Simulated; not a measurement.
# MoO2(OH)2 (MoH₂O₄): reading failed and doubtful runs

Aim: try 2 inputs for MoO2(OH)2 (MoH₂O₄) as typed, read how each ends, and find what has to change.

Computed with an electronic-structure code, Gaussian basis. Level: the settings change from run to run.

4 further runs of the same task are left out: 4 set aside as unsound or not needed. Runs told in other sessions of the task aren't counted.

### Step 1. The relaxed structure

The structure was relaxed beforehand with PBE0-D4/def2-SVP. Mo takes a core potential in def2 sets; no spin-orbit term is included.

7 atoms, charge 0, spin multiplicity 1.

Atoms are counted from 1 here; the program's logs count them from 0.

Bond lengths: Mo1–O2 1.673 Å, Mo1–O3 1.673 Å, Mo1–O4 1.864 Å, Mo1–O6 1.864 Å, O4–H5 0.964 Å, O6–H7 0.964 Å. Angles: O2–Mo1–O3 109.0°, O2–Mo1–O4 109.9°, O2–Mo1–O6 108.8°, O3–Mo1–O4 108.8°, O3–Mo1–O6 109.9°, O4–Mo1–O6 110.3°, Mo1–O4–H5 126.0°, Mo1–O6–H7 126.0°.

### Step 2. Attempt 1

Input file in.yaml:

```yaml
crystal:
  periodic: [false, false, false]
  atoms:
    - {symbol: Mo, position_ang: [0.263351, 0.066234, 0.204075]}
    - {symbol: O, position_ang: [0.164153, 0.567574, 1.656319]}
    - {symbol: O, position_ang: [1.747857, -0.086426, -0.174260]}
    - {symbol: O, position_ang: [-0.463761, 1.200771, -0.857100]}
    - {symbol: H, position_ang: [-0.978455, 1.882892, -0.618304]}
    - {symbol: O, position_ang: [-0.528950, -1.450544, 0.087555]}
    - {symbol: H, position_ang: [-0.204186, -2.180493, -0.298294]}
basis:
  gaussian: {orbitals: def2-mTZVPP}
hamiltonian: {xc: {name: PBE1PBE}, pseudopotentials: {relativity: scalar}}
scf: {omitted_lower_state_checks: [starts]}
output: {forces: true}
```

Command:

```sh
$ dft run in.yaml --threads 4 --pin off --events-out ev --progress --plain --max-ram 3916MiB
```

What it wrote:

```text
Error: YAML parse error: error: line 13 column 19: hamiltonian.xc: no functional is named "PBE1PBE"; the names, which are not case-sensitive, are SVWN5, SPW92, PBE, PBE0, PBEsol, revPBE, revPBE0, RPBE, rPW86-PBE, HSE06, wPBEh, LC-wPBE, HISS, HF, BLYP, B3LYP, B3LYP5, BHLYP, CAM-B3LYP, r2SCAN, r2SCANh, r2SCAN0, r2SCAN50, B97, wB97, wB97X, wB97X-V, B97M-V, wB97M-V, B2PLYP, B2GP-PLYP, PBE0-DH, PBE-QIDH
  --> <input>:13:19
   |
11 | basis:
12 |   gaussian: {orbitals: def2-mTZVPP}
13 | hamiltonian: {xc: {name: PBE1PBE}, pseudopotentials: {relativity: scalar}}
   |                   ^ hamiltonian.xc: no functional is named "PBE1PBE"; the names, which are not case-sensitive, are SVWN5, SPW92, PBE, PBE0, PBEsol, revPBE, revPBE0, RPBE, rPW86-PBE, HSE06, wPBEh, LC-wPBE, HISS, HF, BLYP, B3LYP, B3LYP5, BHLYP, CAM-B3LYP, r2SCAN, r2SCANh, r2SCAN0, r2SCAN50, B97, wB97, wB97X, wB97X-V, B97M-V, wB97M-V, B2PLYP, B2GP-PLYP, PBE0-DH, PBE-QIDH
14 | scf: {omitted_lower_state_checks: [starts]}
15 | output: {forces: true}
   |
```

Run time: 0.05 s. Hardware: 4 threads of Arm Neoverse V2, shared host.

**Diagnosis.** The program refused the input. The method's name isn't one that the program takes here. Its coordinates are also moved off the relaxed structure (shortest distance 0.89 Å, against 0.96 Å), and have to be restored too. To mend it, name a functional that the program knows.

### Step 3. Attempt 2

Input file in.yaml:

```yaml
crystal:
  periodic: [false, false, false]
  atoms:
    - {symbol: Mo, position_ang: [0.286251, 0.071994, 0.221820]}
    - {symbol: O, position_ang: [0.178428, 0.616928, 1.800347]}
    - {symbol: O, position_ang: [1.899845, -0.093942, -0.189413]}
    - {symbol: O, position_ang: [-0.504088, 1.305186, -0.931630]}
    - {symbol: H, position_ang: [-1.063538, 2.046622, -0.672070]}
    - {symbol: O, position_ang: [-0.574946, -1.576678, 0.095169]}
    - {symbol: H, position_ang: [-0.221941, -2.370101, -0.324233]}
basis:
  gaussian: {orbitals: def2-mTZVPP}
hamiltonian: {xc: {name: HF}}
correlation: {method: mp2, frozen_orbitals: {Mo: 0}}
output: {forces: true}
```

Same command.

What it wrote:

```text
Functional definition: HF
  name "HF"
  cite "Fock, Z. Phys. 61, 126 (1930) doi:10.1007/BF01340294"
  parent pbe
  exchange = exact_x
  correlation = 0
Error: "frozen_orbitals" has no count for O
```

Run time: 0.05 s. Hardware: 4 threads of Arm Neoverse V2, shared host.

Diagnosis: The program refused the input. Frozen orbitals are typed for one element alone, and the program wants a count for each. To mend it, leave frozen_orbitals out, or give every element a count that its core really has.

### Step 4. Summary

| attempt | level | ended | cause | time |
| --- | --- | --- | --- | --- |
| 1 | PBE1PBE/def2-mTZVPP | refused | the method's name isn't one that the program takes here | 0.05 s |
| 2 | MP2/def2-mTZVPP | refused | frozen orbitals are typed for one element alone, and the program wants a count for each | 0.05 s |

2 refused. A refusal costs next to no computing time.
